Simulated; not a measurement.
# SiC: F on a C site

What does F on a C site do to the electrons of SiC? The defect is relaxed in a supercell and its densities are compared with the perfect crystal's.

Method: DFT PBE, scalar-relativistic, plane waves, PAW.

## Step 1: The structure to begin with

It takes space group F-43m (No. 216, cubic). The conventional cell has a = 4.358 Å, b = 4.358 Å, c = 4.358 Å, α = 90.00°, β = 90.00°, γ = 90.00°. Si (site symmetry -43m) has 4 C at 1.89 Å as nearest neighbours. C (site symmetry -43m) is surrounded by 4 Si at 1.89 Å.

Coordinates:

```cif
data_structure
_symmetry_space_group_name_H-M 'F-43m'
_symmetry_Int_Tables_number 216
_cell_length_a 4.3580
_cell_length_b 4.3580
_cell_length_c 4.3580
_cell_angle_alpha 90.000
_cell_angle_beta 90.000
_cell_angle_gamma 90.000
_cell_volume 82.77
loop_
_atom_site_label
_atom_site_type_symbol
_atom_site_symmetry_multiplicity
_atom_site_Wyckoff_symbol
_atom_site_fract_x
_atom_site_fract_y
_atom_site_fract_z
_atom_site_occupancy
Si1 Si 4 a 0.00000 0.00000 0.00000 1
C1 C 4 c 0.25000 0.75000 0.75000 1
```

The runs take a perfect supercell of 54 atoms; the defect goes to fractional position (0.083, 0.083, 0.083).

## Step 2: The perfect supercell

Input file input.yaml:

```yaml
crystal:
  lattice:
    - [0.0, 6.537, 6.537]
    - [6.537, 0.0, 6.537]
    - [6.537, 6.537, 0.0]
  atoms:
    - { symbol: Si, position: [0.0, 0.0, 0.0] }
    - { symbol: Si, position: [0.0, 0.0, 0.333333] }
    - { symbol: Si, position: [0.0, 0.0, 0.666667] }
    - { symbol: Si, position: [0.0, 0.333333, 0.0] }
    - { symbol: Si, position: [0.0, 0.333333, 0.333333] }
    - { symbol: Si, position: [0.0, 0.333333, 0.666667] }
    - { symbol: Si, position: [0.0, 0.666667, 0.0] }
    - { symbol: Si, position: [0.0, 0.666667, 0.333333] }
    - { symbol: Si, position: [0.0, 0.666667, 0.666667] }
    - { symbol: Si, position: [0.333333, 0.0, 0.0] }
    - { symbol: Si, position: [0.333333, 0.0, 0.333333] }
    - { symbol: Si, position: [0.333333, 0.0, 0.666667] }
    - { symbol: Si, position: [0.333333, 0.333333, 0.0] }
    - { symbol: Si, position: [0.333333, 0.333333, 0.333333] }
    - { symbol: Si, position: [0.333333, 0.333333, 0.666667] }
    - { symbol: Si, position: [0.333333, 0.666667, 0.0] }
    - { symbol: Si, position: [0.333333, 0.666667, 0.333333] }
    - { symbol: Si, position: [0.333333, 0.666667, 0.666667] }
    - { symbol: Si, position: [0.666667, 0.0, 0.0] }
    - { symbol: Si, position: [0.666667, 0.0, 0.333333] }
    - { symbol: Si, position: [0.666667, 0.0, 0.666667] }
    - { symbol: Si, position: [0.666667, 0.333333, 0.0] }
    - { symbol: Si, position: [0.666667, 0.333333, 0.333333] }
    - { symbol: Si, position: [0.666667, 0.333333, 0.666667] }
    - { symbol: Si, position: [0.666667, 0.666667, 0.0] }
    - { symbol: Si, position: [0.666667, 0.666667, 0.333333] }
    - { symbol: Si, position: [0.666667, 0.666667, 0.666667] }
    - { symbol: C, position: [0.083333, 0.083333, 0.083333] }
    - { symbol: C, position: [0.083333, 0.083333, 0.416667] }
    - { symbol: C, position: [0.083333, 0.083333, 0.75] }
    - { symbol: C, position: [0.083333, 0.416667, 0.083333] }
    - { symbol: C, position: [0.083333, 0.416667, 0.416667] }
    - { symbol: C, position: [0.083333, 0.416667, 0.75] }
    - { symbol: C, position: [0.083333, 0.75, 0.083333] }
    - { symbol: C, position: [0.083333, 0.75, 0.416667] }
    - { symbol: C, position: [0.083333, 0.75, 0.75] }
    - { symbol: C, position: [0.416667, 0.083333, 0.083333] }
    - { symbol: C, position: [0.416667, 0.083333, 0.416667] }
    - { symbol: C, position: [0.416667, 0.083333, 0.75] }
    - { symbol: C, position: [0.416667, 0.416667, 0.083333] }
    - { symbol: C, position: [0.416667, 0.416667, 0.416667] }
    - { symbol: C, position: [0.416667, 0.416667, 0.75] }
    - { symbol: C, position: [0.416667, 0.75, 0.083333] }
    - { symbol: C, position: [0.416667, 0.75, 0.416667] }
    - { symbol: C, position: [0.416667, 0.75, 0.75] }
    - { symbol: C, position: [0.75, 0.083333, 0.083333] }
    - { symbol: C, position: [0.75, 0.083333, 0.416667] }
    - { symbol: C, position: [0.75, 0.083333, 0.75] }
    - { symbol: C, position: [0.75, 0.416667, 0.083333] }
    - { symbol: C, position: [0.75, 0.416667, 0.416667] }
    - { symbol: C, position: [0.75, 0.416667, 0.75] }
    - { symbol: C, position: [0.75, 0.75, 0.083333] }
    - { symbol: C, position: [0.75, 0.75, 0.416667] }
    - { symbol: C, position: [0.75, 0.75, 0.75] }
basis:
  ecutwfc: 420
  fft_grid_basis: typed
kpoints:
  mp_grid: { grid: [2, 2, 2] }
hamiltonian:
  xc: pbe
  pseudopotentials: { kind: paw }
scf:
  occupations: { method: gaussian, width: 0.05 }
output:
  forces: true
  stress: false
  eigenvalues: true
  bader: false
  write_density: true
  volumetric_format: npy
```

Run with:

```
$ dft run input.yaml --threads 4 --pin off --max-ram 10240MiB --backend cpu --events-out ev --progress --plain --runs-dir out
```

Log, shortened:

```text
Warning: the atoms were moved onto the symmetric positions of the space group found under crystal.symmetry.tolerance 1.0e-5 (fractional; no operation is sought that the atoms, as they stand in a round, miss by more than twice it, and no atom is moved by as much as it), and the run uses [...]
Warning: RAYON_NUM_THREADS=4 ignored (pool sized by the plan → 4); use --threads N
[...]
Pseudopotentials: kind: paw
Pseudopotential: Si, paw, valence charge 4, recommended cutoff 420 eV (normal), Si.paw
Pseudopotential: C, paw, valence charge 4, recommended cutoff 420 eV (normal), C.paw
Functional definition: PBE
[...]
Crystal: 54 atoms, lattice volume = 558.683 Å³
Basis set: ecut = 420 eV, 10969 PW (Γ), exchange–correlation on 128×128×128 points (8 copies of the dense FFT grid, shifted against one another)
[...]
k-points: 3 of 8
[...]
SCF iter   1: F=—  HF=-23952.952228 eV  |F-HF|=—  |Δ(HF+E_count)|=         —  Δρ=1.66e-3  dr2=1.30e-2  ethr=1.77e-3  ⟨swp⟩=6.0  Hψ=2235  notcnv=0  defer=33
[...]
SCF iter   6: F=-23952.955833 eV  HF=-23952.955833 eV  |F-HF|=8.55e-10  |Δ(HF+E_count)|=   3.90e-7  Δρ=7.92e-7  dr2=3.63e-9  ethr=4.63e-11  ⟨swp⟩=8.3  Hψ=1463  notcnv=0
[...]
SCF converged after 6 iterations
Free energy (F): -23952.955833 eV
[...]
E sigma→0 (E₀):  -23952.955833 eV
Fermi energy:    10.163859 eV
[...]
--- Forces (eV/Å), atoms counted from 1 ---
  atom   1  Si     0.00000000    -0.00000000    -0.00000000
  atom   2  Si     0.00000000    -0.00000000     0.00000000
  atom   3  Si     0.00000000    -0.00000000    -0.00000000
  atom   4  Si     0.00000000    -0.00000000     0.00000000
  atom   5  Si     0.00000000    -0.00000000     0.00000000
  atom   6  Si     0.00000000    -0.00000000     0.00000000
  atom   7  Si     0.00000000    -0.00000000     0.00000000
  atom   8  Si     0.00000000     0.00000000     0.00000000
[...]
--- Band table (eV) ---
[...]
```

It took 1.5 s on 4 threads of AMD EPYC 9R45 (Zen 5), shared host; peak memory 1.7 GiB.

## Step 3: Relaxing the defect cell


Input file input.yaml:

```yaml
crystal:
  lattice:
    - [0.0, 6.537, 6.537]
    - [6.537, 0.0, 6.537]
    - [6.537, 6.537, 0.0]
  atoms:
    - { symbol: Si, position: [-0.0025413821, 0.0057969079, -0.0041161438], spin: 0.5 }
    - { symbol: Si, position: [0.0070169412, -0.0009711658, 0.3315445598], spin: 0.5 }
    - { symbol: Si, position: [0.0, 0.0, 0.666667] }
    - { symbol: Si, position: [-0.0037478792, 0.3348852012, 0.0020256077], spin: 0.5 }
    - { symbol: Si, position: [0.0, 0.333333, 0.333333] }
    - { symbol: Si, position: [0.0, 0.333333, 0.666667] }
    - { symbol: Si, position: [0.0, 0.666667, 0.0] }
    - { symbol: Si, position: [0.0, 0.666667, 0.333333] }
    - { symbol: Si, position: [0.0, 0.666667, 0.666667] }
    - { symbol: Si, position: [0.3321375181, -0.0023525636, 0.0040930919], spin: 0.5 }
    - { symbol: Si, position: [0.333333, 0.0, 0.333333] }
    - { symbol: Si, position: [0.333333, 0.0, 0.666667] }
    - { symbol: Si, position: [0.333333, 0.333333, 0.0] }
    - { symbol: Si, position: [0.333333, 0.333333, 0.333333] }
    - { symbol: Si, position: [0.333333, 0.333333, 0.666667] }
    - { symbol: Si, position: [0.333333, 0.666667, 0.0] }
    - { symbol: Si, position: [0.333333, 0.666667, 0.333333] }
    - { symbol: Si, position: [0.333333, 0.666667, 0.666667] }
    - { symbol: Si, position: [0.666667, 0.0, 0.0] }
    - { symbol: Si, position: [0.666667, 0.0, 0.333333] }
    - { symbol: Si, position: [0.666667, 0.0, 0.666667] }
    - { symbol: Si, position: [0.666667, 0.333333, 0.0] }
    - { symbol: Si, position: [0.666667, 0.333333, 0.333333] }
    - { symbol: Si, position: [0.666667, 0.333333, 0.666667] }
    - { symbol: Si, position: [0.666667, 0.666667, 0.0] }
    - { symbol: Si, position: [0.666667, 0.666667, 0.333333] }
    - { symbol: Si, position: [0.666667, 0.666667, 0.666667] }
    - { symbol: F, position: [0.0864546761, 0.0775126714, 0.0844506254], spin: 0.5 }
    - { symbol: C, position: [0.0893447113, 0.0766450443, 0.4157959115] }
    - { symbol: C, position: [0.0803671391, 0.0854935427, 0.7471040459] }
    - { symbol: C, position: [0.084718421, 0.4146921626, 0.0872234373] }
    - { symbol: C, position: [0.083333, 0.416667, 0.416667] }
    - { symbol: C, position: [0.0826730872, 0.4199928535, 0.7473047008] }
    - { symbol: C, position: [0.0780746765, 0.7521129964, 0.0814946323] }
    - { symbol: C, position: [0.0811234032, 0.7545152615, 0.4142843833] }
    - { symbol: C, position: [0.083333, 0.75, 0.75] }
    - { symbol: C, position: [0.4165715744, 0.0811249851, 0.0802414749] }
    - { symbol: C, position: [0.416667, 0.083333, 0.416667] }
    - { symbol: C, position: [0.4080559357, 0.0853285338, 0.752384042] }
    - { symbol: C, position: [0.416667, 0.416667, 0.083333] }
    - { symbol: C, position: [0.416667, 0.416667, 0.416667] }
    - { symbol: C, position: [0.416667, 0.416667, 0.75] }
    - { symbol: C, position: [0.414867163, 0.751976988, 0.0822378591] }
    - { symbol: C, position: [0.416667, 0.75, 0.416667] }
    - { symbol: C, position: [0.416667, 0.75, 0.75] }
    - { symbol: C, position: [0.7547496791, 0.0871215897, 0.0804651555] }
    - { symbol: C, position: [0.7548851916, 0.0767375566, 0.4220625796] }
    - { symbol: C, position: [0.75, 0.083333, 0.75] }
    - { symbol: C, position: [0.7531836052, 0.4117075876, 0.0831192399] }
    - { symbol: C, position: [0.75, 0.416667, 0.416667] }
    - { symbol: C, position: [0.75, 0.416667, 0.75] }
    - { symbol: C, position: [0.75, 0.75, 0.083333] }
    - { symbol: C, position: [0.75, 0.75, 0.416667] }
    - { symbol: C, position: [0.75, 0.75, 0.75] }
magnetization:
  spin_polarized: true
basis:
  ecutwfc: 420
  fft_grid_basis: typed
kpoints:
  mp_grid: { grid: [2, 2, 2] }
hamiltonian:
  xc: pbe
  pseudopotentials: { kind: paw }
scf:
  occupations: { method: gaussian, width: 0.05 }
output:
  forces: true
  stress: false
  eigenvalues: false
  bader: false
  write_density: false
  volumetric_format: npy
  populations: true
relax:
  adjacent_minimum: "off"
  max_steps: 25
  f_tol: 0.05
```

Run with:

```
$ dft run input.yaml --threads 4 --pin off --max-ram 10240MiB --backend cpu --events-out ev --progress --plain --runs-dir out
```

Log:

```text
settings of this run that can trade accuracy for cost: output.eigenvalues: false. Do not mix this run's numbers with those of runs without the same settings; the input reference describes each key
Warning: RAYON_NUM_THREADS=4 ignored (pool sized by the plan → 4); use --threads N
Engine: dft, x86_64-unknown-linux-gnu
Pseudopotentials: kind: paw
Pseudopotential: Si, paw, valence charge 4, recommended cutoff 420 eV (normal), Si.paw
Pseudopotential: F, paw, valence charge 7, recommended cutoff 420 eV (normal), F.paw
Pseudopotential: C, paw, valence charge 4, recommended cutoff 420 eV (normal), C.paw
Functional definition: PBE
  parameter kappa = 0.804
  parameter beta = 0.06672455060314922
  exchange = pbe_x(kappa = kappa, mu = beta*pi^2/3)
  correlation = pbe_c(beta = beta)
Crystal: 54 atoms, lattice volume = 558.683 Å³
Basis set: ecut = 420 eV, 10969 PW (Γ), exchange–correlation on 128×128×128 points (8 copies of the dense FFT grid, shifted against one another)
Bands: 165, of which v1, the nominal top of the filled ones, is band 110 counted from 1 (109 counted from 0)
Symmetry: 1 space group operations
Space group: P1 (ITA 1), of the structure as read, at distance tolerance 8.2e-5 Å
Magnetic group: BNS 1.1 (UNI 1), of the structure as read, at distance tolerance 8.2e-5 Å
k-points: 8
Non-local potential: Si, projectors of the file, l = 0: 2, l = 1: 2, l = 2: 2
Non-local potential: F, projectors of the file, l = 0: 2, l = 1: 2, l = 2: 1
Non-local potential: C, projectors of the file, l = 0: 2, l = 1: 2, l = 2: 1
PAW form: soft (Blöchl's): semilocal exchange-correlation on the pseudo side does not see the compensation charge
PAW one-centre angular grid: Si, 110 points (default); XC on 64 Gauss nodes
PAW one-centre angular grid: F, 110 points (default); XC on 64 Gauss nodes
PAW one-centre angular grid: C, 110 points (default); XC on 64 Gauss nodes
Initial density: superposition of atomic densities (chi_scale 0.1, normalization cell, long waves kept (reshape's long-wave potential 0.86 eV rms))
Starting moments: Σ|m| = 2.5 μB on 5 of 54 sites
Initial wavefunctions: pseudopotential atomic-orbital guess
Functional: x = pbe(κ = 0.804, μ = 0.2195149727645171), c = pbe(β = 0.06672455060314922)
SCF iter   1: F=—  HF=-24587.707981 eV  |F-HF|=—  |Δ(HF+E_count)|=         —  Δρ=1.06e-1 (↑1.06e-1 ↓9.73e-2)  dr2=3.59e2  dr2_m=3.10e-1  M=0.237 μB ∫|m|=0.496 μB  β_m=0.30  ethr=3.10e-3  ⟨swp⟩=6.2  Hψ=12241  notcnv=0  defer=289
preconditioner: auto → Kerker (q_TF=auto, 2.334 Å⁻¹)  [metal: Δε(μ)=0.009 eV  Ē_g=12.863 eV  σ=0.050 eV  W_gap=0.10  n_scr=112 (ndim 8)  ℏωp=23.2 eV  f_vac=0.000  D(μ)=8.72/eV (n_scr^D=58)]
spin=Collinear: Kerker preconditioning applied to the charge; magnetization (m = ρ↑ − ρ↓) channel mixes plain (no charge-response kernel on spin).
SCF iter   2: F=—  HF=-24535.346240 eV  |F-HF|=—  |Δ(HF+E_count)|=    5.24e1  Δρ=5.15e-2 (↑5.15e-2 ↓4.91e-2)  dr2=1.17e2  dr2_m=1.97e-1  M=0.509 μB ∫|m|=0.621 μB  β_m=0.30  ethr=3.10e-3  ⟨swp⟩=4.6  Hψ=6717  notcnv=0  defer=752
SCF iter   3: F=—  HF=-24512.032506 eV  |F-HF|=—  |Δ(HF+E_count)|=    2.33e1  Δρ=2.48e-2 (↑2.48e-2 ↓2.41e-2)  dr2=3.68e1  dr2_m=1.17e-1  M=0.307 μB ∫|m|=0.430 μB  β_m=0.30  ethr=3.10e-3  ⟨swp⟩=6.2  Hψ=5854  notcnv=0  defer=786
SCF iter   4: F=—  HF=-24505.331805 eV  |F-HF|=—  |Δ(HF+E_count)|=    6.70e0  Δρ=1.53e-2 (↑1.51e-2 ↓1.53e-2)  dr2=1.10e1  dr2_m=6.15e-2  M=0.338 μB ∫|m|=0.425 μB  β_m=0.30  ethr=3.10e-3  ⟨swp⟩=6.0  Hψ=5726  notcnv=0  defer=783
SCF iter   5: F=—  HF=-24503.163125 eV  |F-HF|=—  |Δ(HF+E_count)|=    2.17e0  Δρ=5.22e-3 (↑5.22e-3 ↓3.62e-3)  dr2=6.62e-1  dr2_m=3.26e-2  M=0.174 μB ∫|m|=0.279 μB  β_m=0.30  ethr=3.10e-3  ⟨swp⟩=6.4  Hψ=7264  notcnv=0  defer=771
SCF iter   6: F=—  HF=-24503.088440 eV  |F-HF|=—  |Δ(HF+E_count)|=   7.47e-2  Δρ=3.76e-3 (↑3.76e-3 ↓3.38e-3)  dr2=2.57e-1  dr2_m=1.77e-2  M=0.148 μB ∫|m|=0.232 μB  β_m=0.30  ethr=3.02e-4  ⟨swp⟩=4.8  Hψ=3783  notcnv=0  defer=772
[... 129 lines left out ...]
    - { symbol: Si, position: [0.6646857614147893, 0.6688553485183527, 0.6645594286371614] }
    - { symbol: F, position: [0.1449361178791576, 0.02172443426746462, 0.14480108370093026] }
    - { symbol: C, position: [0.08376442836737445, 0.08377274937403216, 0.42091446328533816] }
    - { symbol: C, position: [0.0824690465571327, 0.0894066651843045, 0.742343532061997] }
    - { symbol: C, position: [0.07965638130220598, 0.410308012669678, 0.07950972582721333] }
    - { symbol: C, position: [0.08096711853520724, 0.4214067132302928, 0.40933340455369593] }
    - { symbol: C, position: [0.08247165302029008, 0.4189251170302532, 0.7423163415155328] }
    - { symbol: C, position: [0.07964407358833364, 0.7635909555300575, 0.07951997383743403] }
    - { symbol: C, position: [0.08378954076252831, 0.7446581160061033, 0.42090397946685] }
    - { symbol: C, position: [0.08262353139491052, 0.7500647002603216, 0.7503556968583565] }
    - { symbol: C, position: [0.4210737218148013, 0.08377430095148175, 0.0836602500182525] }
    - { symbol: C, position: [0.41627488921559697, 0.08580341992497065, 0.4161840908782851] }
    - { symbol: C, position: [0.41305048680869816, 0.08394571718901475, 0.7521806182282292] }
    - { symbol: C, position: [0.4094635745206401, 0.4214121623082153, 0.08083643352622666] }
    - { symbol: C, position: [0.4162920213751755, 0.4148274067184272, 0.41618067944020243] }
    - { symbol: C, position: [0.4149009458872411, 0.4172999221958256, 0.7484505319908397] }
    - { symbol: C, position: [0.4210202536864793, 0.7446636895175791, 0.0836734578537015] }
    - { symbol: C, position: [0.4162327269514165, 0.7503732473918738, 0.4161295313612946] }
    - { symbol: C, position: [0.4148935140148431, 0.7524551526389827, 0.7484573131783515] }
    - { symbol: C, position: [0.7424187021230777, 0.08938280038265117, 0.0823649883337782] }
    - { symbol: C, position: [0.7522818058890997, 0.08393375291882338, 0.4129597507169526] }
    - { symbol: C, position: [0.7491331370618242, 0.08463212111854052, 0.74901543821646] }
    - { symbol: C, position: [0.7424760314336021, 0.41888873431735335, 0.08235335739803795] }
    - { symbol: C, position: [0.7485618213887923, 0.4173090386100593, 0.41477978626874235] }
    - { symbol: C, position: [0.7473916279540121, 0.4192093576481818, 0.7472849595043718] }
    - { symbol: C, position: [0.7504593119805802, 0.7500595330245587, 0.08250922486221124] }
    - { symbol: C, position: [0.7485591936006872, 0.752457174775061, 0.41477739156493965] }
    - { symbol: C, position: [0.7491332404381003, 0.7502970612482037, 0.7490049652227647] }
--- Löwdin populations: 54 sites ---
  site symbol       q [e]    m [muB]
     0     Si      3.2462    -0.0000
     1     Si      2.8361    -0.0000
     2     Si      2.9419    -0.0000
     3     Si      3.2462    -0.0000
     4     Si      2.9500    -0.0000
     5     Si      2.9382    -0.0000
     6     Si      2.9713    -0.0000
     7     Si      2.9500    -0.0000
     8     Si      2.9418    -0.0000
     9     Si      2.8361    -0.0000
    10     Si      2.9429    -0.0000
    11     Si      2.9386    -0.0000
    12     Si      2.9500    -0.0000
    13     Si      2.9462    -0.0000
    14     Si      2.9385    -0.0000
    15     Si      2.9500    -0.0000
    16     Si      2.9429    -0.0000
    17     Si      2.9483    -0.0000
    18     Si      2.9417    -0.0000
    19     Si      2.9385    -0.0000
    20     Si      2.9648    -0.0000
    21     Si      2.9382    -0.0000
    22     Si      2.9385    -0.0000
    23     Si      2.9489    -0.0000
    24     Si      2.9419    -0.0000
    25     Si      2.9482    -0.0000
    26     Si      2.9488    -0.0000
    27      F      7.3971    -0.0000
    28      C      4.9928     0.0000
    29      C      4.9770    -0.0000
    30      C      4.9370    -0.0000
    31      C      4.9806    -0.0000
    32      C      4.9772    -0.0000
    33      C      4.9370    -0.0000
    34      C      4.9928     0.0000
    35      C      4.9830     0.0000
    36      C      4.9928     0.0000
    37      C      4.9808    -0.0000
    38      C      4.9677     0.0000
    39      C      4.9807    -0.0000
    40      C      4.9809    -0.0000
    41      C      4.9840    -0.0000
    42      C      4.9926     0.0000
    43      C      4.9849    -0.0000
    44      C      4.9839    -0.0000
    45      C      4.9771    -0.0000
    46      C      4.9678     0.0000
    47      C      4.9862    -0.0000
    48      C      4.9770    -0.0000
    49      C      4.9839    -0.0000
    50      C      4.9806    -0.0000
    51      C      4.9830     0.0000
    52      C      4.9839    -0.0000
    53      C      4.9862    -0.0000
  spilling = 0.010169 (of n_electrons = 219.000000)
settings of this run that can trade accuracy for cost: output.eigenvalues: false. Do not mix this run's numbers with those of runs without the same settings; the input reference describes each key
```

Run time: 97 s. Hardware: 4 threads of AMD EPYC 9R45 (Zen 5), shared host; peak memory 3 GiB.

| step | energy from step 1 (eV) | largest force component (eV/Å) |
| --- | --- | --- |
| 1 | 0.000 | 3.495 |
| 2 | -1.887 | 1.784 |
| 3 | -2.541 | 0.736 |
| 4 | -2.755 | 0.464 |
| 5 | -2.803 | 0.347 |
| 6 | -2.861 | 0.575 |
| 7 | -2.999 | 0.364 |
| 8 | -3.041 | 0.405 |
| 9 | -3.107 | 0.055 |
| 10 | -3.108 | 0.016 |

(Continued in part 2 of 3.)
